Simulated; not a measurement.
# BN: Sn on a B site

What does Sn on a B site do to the electrons of BN? The defect is relaxed in a supercell and its densities are compared with the perfect crystal's.

Computed with an electronic-structure code (DFT PBE, scalar-relativistic, plane waves, PAW, unless a step's input says otherwise).

## 1. Starting point

The structure is hexagonal, space group P6_3mc (No. 186). Conventional cell: a = 2.554 Å, b = 2.554 Å, c = 4.227 Å, α = 90.00°, β = 90.00°, γ = 120.00°. B (site symmetry 3m) is surrounded by 4 N at 1.57 to 1.58 Å. Around N (site symmetry 3m) lie 4 B at 1.57 to 1.58 Å.

As a file:

```xyz
48
Lattice="-3.8309 2.2118 -4.2269 3.8309 -2.2118 -4.2269 -3.8309 -6.6353 4.2269" Properties=species:S:1:pos:R:3 pbc="T T T"
B    -1.2770    0.7373   -4.2280
B     2.5539   -1.4745   -4.2280
B    -6.3848   -3.6863   -0.0012
B    -2.5539   -5.8981   -0.0012
B     0.0000   -5.8981   -0.0012
B    -3.8309   -3.6863   -0.0012
B    -1.2770   -3.6863   -0.0012
B    -1.2770   -3.6863   -4.2280
B    -2.5539   -1.4745   -0.0012
B    -2.5539   -1.4745   -4.2280
B     0.0000   -1.4745   -4.2280
B     0.0000   -1.4745   -0.0012
B     1.2770   -0.7373   -6.3414
B     1.2770   -0.7373   -2.1146
B    -3.8309   -5.1608   -2.1146
B    -3.8309   -5.1608    2.1123
B    -5.1079   -2.9490   -2.1146
B    -1.2770   -5.1608   -2.1146
B     1.2770   -5.1608   -2.1146
B    -2.5539   -2.9490   -2.1146
B     0.0000   -2.9490   -2.1146
B    -3.8309   -0.7373   -2.1146
B    -1.2770   -0.7373   -2.1146
B    -1.2770   -0.7373   -6.3414
N    -1.2770    0.7373   -5.8108
N    -1.2770    0.7373   -1.5839
N    -2.5539   -5.8981    2.6429
N    -2.5539   -5.8981   -1.5839
N     0.0000   -5.8981   -1.5839
N    -3.8309   -3.6863   -1.5839
N    -1.2770   -3.6863   -1.5839
N    -5.1079   -1.4745   -1.5839
N    -2.5539   -1.4745   -1.5839
N     1.2770   -3.6863   -1.5839
N     0.0000   -1.4745   -5.8108
N     0.0000   -1.4745   -1.5839
N    -2.5539    1.4745   -3.6973
N     1.2770   -0.7373   -3.6973
N    -3.8309   -5.1608   -3.6973
N    -3.8309   -5.1608    0.5295
N    -1.2770   -5.1608    0.5295
N    -1.2770   -5.1608   -3.6973
N    -2.5539   -2.9490    0.5295
N    -2.5539   -2.9490   -3.6973
N     0.0000   -2.9490   -3.6973
N    -3.8309   -0.7373   -3.6973
N    -1.2770   -0.7373   -3.6973
N     2.5539   -2.9490   -3.6973
```

The runs take a perfect supercell of 48 atoms; the defect goes to fractional position (0.667, 0.334, 0.000).

## 2. The perfect supercell

Contents of input.yaml:

```yaml
crystal:
  lattice:
    - [-3.830909, 2.211777, -4.226855]
    - [3.830909, -2.211777, -4.226855]
    - [-3.830909, -6.63533, 4.226855]
  atoms:
    - { symbol: B, position: [0.666805, 0.333471, 0.0] }
    - { symbol: B, position: [0.166805, 0.833471, 0.0] }
    - { symbol: B, position: [0.833472, 0.000138, 0.833333] }
    - { symbol: B, position: [0.333472, 0.500138, 0.833333] }
    - { symbol: B, position: [0.000138, 0.666804, 0.666667] }
    - { symbol: B, position: [0.500138, 0.166804, 0.666667] }
    - { symbol: B, position: [0.166805, 0.333471, 0.5] }
    - { symbol: B, position: [0.666805, 0.833471, 0.5] }
    - { symbol: B, position: [0.333472, 0.000138, 0.333333] }
    - { symbol: B, position: [0.833472, 0.500138, 0.333333] }
    - { symbol: B, position: [0.500138, 0.666804, 0.166667] }
    - { symbol: B, position: [0.000138, 0.166804, 0.166667] }
    - { symbol: B, position: [0.583471, 0.916805, 0.0] }
    - { symbol: B, position: [0.083471, 0.416805, 0.0] }
    - { symbol: B, position: [0.750138, 0.583472, 0.833333] }
    - { symbol: B, position: [0.250138, 0.083472, 0.833333] }
    - { symbol: B, position: [0.916804, 0.250138, 0.666667] }
    - { symbol: B, position: [0.416804, 0.750138, 0.666667] }
    - { symbol: B, position: [0.083471, 0.916805, 0.5] }
    - { symbol: B, position: [0.583471, 0.416805, 0.5] }
    - { symbol: B, position: [0.250138, 0.583472, 0.333333] }
    - { symbol: B, position: [0.750138, 0.083472, 0.333333] }
    - { symbol: B, position: [0.416804, 0.250138, 0.166667] }
    - { symbol: B, position: [0.916804, 0.750138, 0.166667] }
    - { symbol: "N", position: [0.854029, 0.520695, 0.0] }
    - { symbol: "N", position: [0.354029, 0.020695, 0.0] }
    - { symbol: "N", position: [0.020696, 0.187362, 0.833333] }
    - { symbol: "N", position: [0.520696, 0.687362, 0.833333] }
    - { symbol: "N", position: [0.187362, 0.854028, 0.666667] }
    - { symbol: "N", position: [0.687362, 0.354028, 0.666667] }
    - { symbol: "N", position: [0.354029, 0.520695, 0.5] }
    - { symbol: "N", position: [0.854029, 0.020695, 0.5] }
    - { symbol: "N", position: [0.520696, 0.187362, 0.333333] }
    - { symbol: "N", position: [0.020696, 0.687362, 0.333333] }
    - { symbol: "N", position: [0.687362, 0.854028, 0.166667] }
    - { symbol: "N", position: [0.187362, 0.354028, 0.166667] }
    - { symbol: "N", position: [0.770695, 0.104029, 0.0] }
    - { symbol: "N", position: [0.270695, 0.604029, 0.0] }
    - { symbol: "N", position: [0.937362, 0.770696, 0.833333] }
    - { symbol: "N", position: [0.437362, 0.270696, 0.833333] }
    - { symbol: "N", position: [0.104028, 0.437362, 0.666667] }
    - { symbol: "N", position: [0.604028, 0.937362, 0.666667] }
    - { symbol: "N", position: [0.270695, 0.104029, 0.5] }
    - { symbol: "N", position: [0.770695, 0.604029, 0.5] }
    - { symbol: "N", position: [0.437362, 0.770696, 0.333333] }
    - { symbol: "N", position: [0.937362, 0.270696, 0.333333] }
    - { symbol: "N", position: [0.604028, 0.437362, 0.166667] }
    - { symbol: "N", position: [0.104028, 0.937362, 0.166667] }
basis:
  ecutwfc: 420
  fft_grid_basis: typed
kpoints:
  mp_grid: { grid: [2, 2, 2] }
hamiltonian:
  xc: pbe
  pseudopotentials: { kind: paw }
scf:
  occupations: { method: gaussian, width: 0.05 }
output:
  forces: true
  stress: false
  eigenvalues: true
  bader: false
  write_density: true
  volumetric_format: npy
```

Started as:

```sh
$ dft run input.yaml --threads 4 --pin off --max-ram 10240MiB --backend cpu --events-out ev --progress --plain --runs-dir out
```

Standard output, shortened:

```text
Warning: the atoms were moved onto the symmetric positions of the space group found under crystal.symmetry.tolerance 1.0e-5 (fractional; no operation is sought that the atoms, as they stand in a round, miss by more than twice it, and no atom is moved by as much as it), and the run uses [...]
Warning: RAYON_NUM_THREADS=4 ignored (pool sized by the plan → 4); use --threads N
[...]
Pseudopotentials: kind: paw
Pseudopotential: B, paw, valence charge 3, recommended cutoff 420 eV (normal), B.paw
Pseudopotential: N, paw, valence charge 5, recommended cutoff 420 eV (normal), N.paw
Functional definition: PBE
[...]
Crystal: 48 atoms, lattice volume = 286.517 Å³
Basis set: ecut = 420 eV, 5613 PW (Γ), exchange–correlation on 90×90×120 points (8 copies of the dense FFT grid, shifted against one another)
[...]
SCF iter   1: F=—  HF=-13013.786886 eV  |F-HF|=—  |Δ(HF+E_count)|=         —  Δρ=2.78e-3  dr2=1.16e-2  ethr=1.77e-3  ⟨swp⟩=6.0  Hψ=2978  notcnv=0  defer=90
[...]
SCF iter   6: F=-13013.790987 eV  HF=-13013.790987 eV  |F-HF|=2.12e-9  |Δ(HF+E_count)|=   4.76e-8  Δρ=9.18e-7  dr2=1.62e-9  ethr=2.33e-11  ⟨swp⟩=8.0  Hψ=2033  notcnv=0
[...]
SCF converged after 6 iterations
Free energy (F): -13013.790987 eV
[...]
E sigma→0 (E₀):  -13013.790987 eV
Fermi energy:    13.774957 eV
[...]
--- Forces (eV/Å), atoms counted from 1 ---
  atom   1  B     -0.00120093     0.00069336     0.01582908
  atom   2  B     -0.00120093     0.00069336     0.01582908
  atom   3  B     -0.00120093     0.00069336     0.01582908
  atom   4  B     -0.00120093     0.00069336     0.01582908
  atom   5  B     -0.00120093     0.00069336     0.01582908
  atom   6  B     -0.00120093     0.00069336     0.01582908
  atom   7  B     -0.00120093     0.00069336     0.01582908
  atom   8  B     -0.00120093     0.00069336     0.01582908
[...]
--- Band table (eV; the first three rows and the last of 5) ---
[...]
```

It took 3 s on 4 threads of Arm Neoverse V1, shared host; peak memory 1.2 GiB.

## 3. Relaxing the defect cell


Contents of input.yaml:

```yaml
crystal:
  lattice:
    - [-3.830909, 2.211777, -4.226855]
    - [3.830909, -2.211777, -4.226855]
    - [-3.830909, -6.63533, 4.226855]
  atoms:
    - { symbol: Sn, position: [0.666017251, 0.3364147227, -0.0004639051], spin: 0.5 }
    - { symbol: B, position: [0.166805, 0.833471, 0.0] }
    - { symbol: B, position: [0.8300120279, 0.0091362576, 0.8361998886] }
    - { symbol: B, position: [0.3310484646, 0.496251907, 0.8305512073] }
    - { symbol: B, position: [0.000138, 0.666804, 0.666667] }
    - { symbol: B, position: [0.4947368313, 0.1599065029, 0.6621699029] }
    - { symbol: B, position: [0.166805, 0.333471, 0.5] }
    - { symbol: B, position: [0.666805, 0.833471, 0.5] }
    - { symbol: B, position: [0.333472, 0.000138, 0.333333] }
    - { symbol: B, position: [0.8295838151, 0.4995837385, 0.3358658414] }
    - { symbol: B, position: [0.5069748357, 0.6616963057, 0.1652872637] }
    - { symbol: B, position: [-0.0012505754, 0.1534670596, 0.1628095607] }
    - { symbol: B, position: [0.5789765565, 0.9195909911, 0.0033577999] }
    - { symbol: B, position: [0.0779952744, 0.4159808693, -0.0032353983] }
    - { symbol: B, position: [0.7564863384, 0.5825854924, 0.8359747163] }
    - { symbol: B, position: [0.2567013756, 0.094402802, 0.8397217661] }
    - { symbol: B, position: [0.916804, 0.250138, 0.666667] }
    - { symbol: B, position: [0.416804, 0.750138, 0.666667] }
    - { symbol: B, position: [0.083471, 0.916805, 0.5] }
    - { symbol: B, position: [0.583471, 0.416805, 0.5] }
    - { symbol: B, position: [0.250138, 0.583472, 0.333333] }
    - { symbol: B, position: [0.750138, 0.083472, 0.333333] }
    - { symbol: B, position: [0.416542591, 0.2456375357, 0.1597577916] }
    - { symbol: B, position: [0.9181065633, 0.7438050996, 0.1710399468] }
    - { symbol: "N", position: [0.8458165343, 0.5151311524, -0.001776983], spin: 0.5 }
    - { symbol: "N", position: [0.3486501211, 0.0205216086, -0.0054538468] }
    - { symbol: "N", position: [0.0281297524, 0.1888677708, 0.8412388272] }
    - { symbol: "N", position: [0.5161484825, 0.6886437222, 0.8284885208] }
    - { symbol: "N", position: [0.187362, 0.854028, 0.666667] }
    - { symbol: "N", position: [0.6840801727, 0.3659373159, 0.6664423804] }
    - { symbol: "N", position: [0.354029, 0.520695, 0.5] }
    - { symbol: "N", position: [0.854029, 0.020695, 0.5] }
    - { symbol: "N", position: [0.520696, 0.187362, 0.333333] }
    - { symbol: "N", position: [0.0165990828, 0.6919488549, 0.3303535325] }
    - { symbol: "N", position: [0.687362, 0.854028, 0.166667] }
    - { symbol: "N", position: [0.187362, 0.354028, 0.166667] }
    - { symbol: "N", position: [0.7695248171, 0.1055418761, -0.001782388], spin: 0.5 }
    - { symbol: "N", position: [0.2695917765, 0.6166426319, 0.0079352976] }
    - { symbol: "N", position: [0.937362, 0.770696, 0.833333] }
    - { symbol: "N", position: [0.445760656, 0.2619778513, 0.8353547531], spin: 0.5 }
    - { symbol: "N", position: [0.104028, 0.437362, 0.666667] }
    - { symbol: "N", position: [0.6024584052, 0.9339894693, 0.6667566405] }
    - { symbol: "N", position: [0.270695, 0.104029, 0.5] }
    - { symbol: "N", position: [0.770695, 0.604029, 0.5] }
    - { symbol: "N", position: [0.437362, 0.770696, 0.333333] }
    - { symbol: "N", position: [0.9397198623, 0.2804113745, 0.3334774258] }
    - { symbol: "N", position: [0.6026327949, 0.4296677607, 0.167818555], spin: 0.5 }
    - { symbol: "N", position: [0.104028, 0.937362, 0.166667] }
magnetization:
  spin_polarized: true
basis:
  ecutwfc: 420
  fft_grid_basis: typed
kpoints:
  mp_grid: { grid: [2, 2, 2] }
hamiltonian:
  xc: pbe
  pseudopotentials: { kind: paw }
scf:
  occupations: { method: gaussian, width: 0.05 }
output:
  forces: true
  stress: false
  eigenvalues: false
  bader: false
  write_density: false
  volumetric_format: npy
  populations: true
relax:
  adjacent_minimum: "off"
  max_steps: 30
  f_tol: 0.05
```

Started as:

```sh
$ dft run input.yaml --threads 4 --pin off --max-ram 10240MiB --backend cpu --events-out ev --progress --plain --runs-dir out
```

Standard output:

```text
settings of this run that can trade accuracy for cost: output.eigenvalues: false. Do not mix this run's numbers with those of runs without the same settings; the input reference describes each key
Warning: RAYON_NUM_THREADS=4 ignored (pool sized by the plan → 4); use --threads N
Engine: dft, aarch64-unknown-linux-gnu
Pseudopotentials: kind: paw
Pseudopotential: Sn, paw, valence charge 14, recommended cutoff 420 eV (normal), Sn.paw
Pseudopotential: B, paw, valence charge 3, recommended cutoff 420 eV (normal), B.paw
Pseudopotential: N, paw, valence charge 5, recommended cutoff 420 eV (normal), N.paw
Functional definition: PBE
  parameter kappa = 0.804
  parameter beta = 0.06672455060314922
  exchange = pbe_x(kappa = kappa, mu = beta*pi^2/3)
  correlation = pbe_c(beta = beta)
Crystal: 48 atoms, lattice volume = 286.517 Å³
Basis set: ecut = 420 eV, 5613 PW (Γ), exchange–correlation on 90×90×120 points (8 copies of the dense FFT grid, shifted against one another)
Bands: 151, of which v1, the nominal top of the filled ones, is band 102 counted from 1 (101 counted from 0)
Symmetry: 1 space group operations
Space group: P1 (ITA 1), of the structure as read, at distance tolerance 6.6e-5 Å
Magnetic group: BNS 1.1 (UNI 1), of the structure as read, at distance tolerance 6.6e-5 Å
k-points: 8
Non-local potential: Sn, projectors of the file, l = 0: 2, l = 1: 2, l = 2: 2, l = 3: 2
Non-local potential: B, projectors of the file, l = 0: 2, l = 1: 2, l = 2: 1
Non-local potential: N, projectors of the file, l = 0: 2, l = 1: 2, l = 2: 1
PAW form: soft (Blöchl's): semilocal exchange-correlation on the pseudo side does not see the compensation charge
PAW one-centre angular grid: Sn, 590 points (default); XC on 64 Gauss nodes
PAW one-centre angular grid: B, 110 points (default); XC on 64 Gauss nodes
PAW one-centre angular grid: N, 110 points (default); XC on 64 Gauss nodes
Initial density: superposition of atomic densities (chi_scale 0.1, normalization cell, long waves kept (reshape's long-wave potential 0.24 eV rms))
Starting moments: Σ|m| = 2.5 μB on 5 of 48 sites
Initial wavefunctions: pseudopotential atomic-orbital guess
Functional: x = pbe(κ = 0.804, μ = 0.2195149727645171), c = pbe(β = 0.06672455060314922)
SCF iter   1: F=—  HF=-18866.928186 eV  |F-HF|=—  |Δ(HF+E_count)|=         —  Δρ=8.74e-2 (↑7.38e-2 ↓8.74e-2)  dr2=6.08e1  dr2_m=6.27e-1  M=0.353 μB ∫|m|=0.489 μB  β_m=0.30  ethr=3.10e-3  ⟨swp⟩=7.0  Hψ=11638  notcnv=0  defer=241
preconditioner: auto → Kerker (q_TF=auto, 2.576 Å⁻¹)  [metal: Δε(μ)=0.009 eV  Ē_g=18.259 eV  σ=0.050 eV  W_gap=0.10  n_scr=86 (ndim 8)  ℏωp=30.8 eV  f_vac=0.000  D(μ)=7.83/eV (n_scr^D=52)]
spin=Collinear: Kerker preconditioning applied to the charge; magnetization (m = ρ↑ − ρ↓) channel mixes plain (no charge-response kernel on spin).
SCF iter   2: F=—  HF=-18855.366960 eV  |F-HF|=—  |Δ(HF+E_count)|=    1.16e1  Δρ=5.71e-2 (↑4.78e-2 ↓5.71e-2)  dr2=2.58e1  dr2_m=3.36e-1  M=0.181 μB ∫|m|=0.327 μB  β_m=0.30  ethr=3.10e-3  ⟨swp⟩=2.5  Hψ=4270  notcnv=0  defer=673
SCF iter   3: F=—  HF=-18848.206771 eV  |F-HF|=—  |Δ(HF+E_count)|=    7.16e0  Δρ=2.28e-2 (↑2.28e-2 ↓2.22e-2)  dr2=3.55e0  dr2_m=1.86e-1  M=0.003 μB ∫|m|=0.223 μB  β_m=0.30  ethr=3.10e-3  ⟨swp⟩=3.5  Hψ=3612  notcnv=0  defer=673
SCF iter   4: F=—  HF=-18847.536127 eV  |F-HF|=—  |Δ(HF+E_count)|=   6.71e-1  Δρ=8.49e-3 (↑8.49e-3 ↓6.75e-3)  dr2=2.60e-1  dr2_m=9.69e-2  M=0.001 μB ∫|m|=0.172 μB  β_m=0.30  ethr=1.75e-3  ⟨swp⟩=2.2  Hψ=4044  notcnv=0  defer=683
SCF iter   5: F=—  HF=-18847.575897 eV  |F-HF|=—  |Δ(HF+E_count)|=   3.98e-2  Δρ=6.05e-3 (↑6.05e-3 ↓5.48e-3)  dr2=1.58e-1  dr2_m=5.19e-2  M=0.000 μB ∫|m|=0.132 μB  β_m=0.30  ethr=1.28e-4  ⟨swp⟩=2.3  Hψ=2962  notcnv=0  defer=683
SCF iter   6: F=—  HF=-18847.601904 eV  |F-HF|=—  |Δ(HF+E_count)|=   2.60e-2  Δρ=4.03e-3 (↑2.73e-3 ↓4.03e-3)  dr2=4.88e-2  dr2_m=2.75e-2  M=0.001 μB ∫|m|=0.102 μB  β_m=0.30  ethr=7.77e-5  ⟨swp⟩=2.2  Hψ=3469  notcnv=0  defer=683
[... 115 lines left out ...]
    - { symbol: B, position: [0.08046099805251325, 0.9160297148454787, 0.4979568725014541] }
    - { symbol: B, position: [0.5825236946460363, 0.4181017627174496, 0.5020809498075068] }
    - { symbol: B, position: [0.24650258454999932, 0.5847448719064441, 0.3349290983087604] }
    - { symbol: B, position: [0.7486549594612892, 0.08332739344304335, 0.3347785373800461] }
    - { symbol: B, position: [0.4111934374152205, 0.2539982214560761, 0.17655447129563823] }
    - { symbol: B, position: [0.9300460005567577, 0.7652399920830919, 0.17064279129378224] }
    - { symbol: N, position: [0.8987526926965013, 0.5730361204689556, -0.00010253725041967088] }
    - { symbol: N, position: [0.35946585838422906, 0.02568886859635275, 2.631203007978644e-5] }
    - { symbol: N, position: [0.013902707348018184, 0.18919962349817293, 0.8334548091709291] }
    - { symbol: N, position: [0.5171375468591957, 0.6790860456519213, 0.8287239353253367] }
    - { symbol: N, position: [0.18338898588392924, 0.8489427362608406, 0.6620585311157535] }
    - { symbol: N, position: [0.6845993543473738, 0.35366077285956227, 0.6670794565025309] }
    - { symbol: N, position: [0.3510986382325624, 0.5191818200891192, 0.4992133171455183] }
    - { symbol: N, position: [0.8519165931043648, 0.01997768092921448, 0.5008391244529231] }
    - { symbol: N, position: [0.5213043998051513, 0.18685231170577596, 0.3379957599433364] }
    - { symbol: N, position: [0.017483775491654863, 0.6865914677422975, 0.33293214596940895] }
    - { symbol: N, position: [0.6883975446969591, 0.8503423918883899, 0.17127147234695658] }
    - { symbol: N, position: [0.1803546524937118, 0.35576317139256664, 0.16657543363054422] }
    - { symbol: N, position: [0.7933168616806489, 0.03886727576704052, -4.74600986629381e-5] }
    - { symbol: N, position: [0.2830150653168891, 0.6052547371351509, 1.2659196918021753e-5] }
    - { symbol: N, position: [0.9469917236280996, 0.7707695869925616, 0.8252250496892127] }
    - { symbol: N, position: [0.38454454518723147, 0.25407117318359823, 0.7969983272920522] }
    - { symbol: N, position: [0.0942975925218461, 0.4379809972976286, 0.6611935038928466] }
    - { symbol: N, position: [0.6002592725239579, 0.9368556144777981, 0.6672135320226137] }
    - { symbol: N, position: [0.2639728935917374, 0.10185084847461799, 0.4937425620828091] }
    - { symbol: N, position: [0.7702939418236217, 0.6081452769421762, 0.5063608952381904] }
    - { symbol: N, position: [0.4330749739615827, 0.7768708711424881, 0.3388783415415982] }
    - { symbol: N, position: [0.9330346551732449, 0.2696202917418498, 0.3328518626553524] }
    - { symbol: N, position: [0.5872826863740286, 0.45719175692705216, 0.20327919819573087] }
    - { symbol: N, position: [0.12172565768513555, 0.9455101447268117, 0.17478155708016213] }
--- Löwdin populations: 48 sites ---
  site symbol       q [e]    m [muB]
     0     Sn     12.4974    -0.0000
     1      B      2.6646     0.0000
     2      B      2.7263     0.0000
     3      B      2.7140     0.0000
     4      B      2.7064     0.0000
     5      B      2.7161     0.0000
     6      B      2.6802     0.0000
     7      B      2.6802     0.0000
     8      B      2.7064     0.0000
     9      B      2.7166     0.0000
    10      B      2.7141     0.0000
    11      B      2.7267     0.0000
    12      B      2.7116    -0.0000
    13      B      2.7150     0.0000
    14      B      2.7046    -0.0000
    15      B      2.7051    -0.0000
    16      B      2.6828     0.0000
    17      B      2.6836    -0.0000
    18      B      2.6803     0.0000
    19      B      2.6802     0.0000
    20      B      2.6828    -0.0000
    21      B      2.6836    -0.0000
    22      B      2.7054    -0.0000
    23      B      2.7047    -0.0000
    24      N      5.4371    -0.0000
    25      N      5.3472    -0.0000
    26      N      5.2922     0.0000
    27      N      5.2945     0.0000
    28      N      5.2869     0.0000
    29      N      5.2925    -0.0000
    30      N      5.2888     0.0000
    31      N      5.2888    -0.0000
    32      N      5.2869     0.0000
    33      N      5.2924     0.0000
    34      N      5.2946     0.0000
    35      N      5.2920     0.0000
    36      N      5.4429    -0.0000
    37      N      5.2986     0.0000
    38      N      5.2768    -0.0000
    39      N      5.4356     0.0000
    40      N      5.2845    -0.0000
    41      N      5.2960    -0.0000
    42      N      5.2816    -0.0000
    43      N      5.2816    -0.0000
    44      N      5.2844    -0.0000
    45      N      5.2960    -0.0000
    46      N      5.4356     0.0000
    47      N      5.2770    -0.0000
  spilling = 0.004074 (of n_electrons = 203.000000)
settings of this run that can trade accuracy for cost: output.eigenvalues: false. Do not mix this run's numbers with those of runs without the same settings; the input reference describes each key
```

Wall time 1.9 min (4 threads of Arm Neoverse V1, shared host); peak memory 1.6 GiB.

```tsv
step	energy from step 1 (eV)	largest force component (eV/Å)
1	0.000	36.289
2	-16.139	10.888
3	-20.422	4.023
4	-21.080	0.585
5	-21.092	0.617
6	-21.143	0.293
7	-21.149	0.264
8	-21.153	0.021
9	-21.153	0.021
```

[end of part 1 of 3]
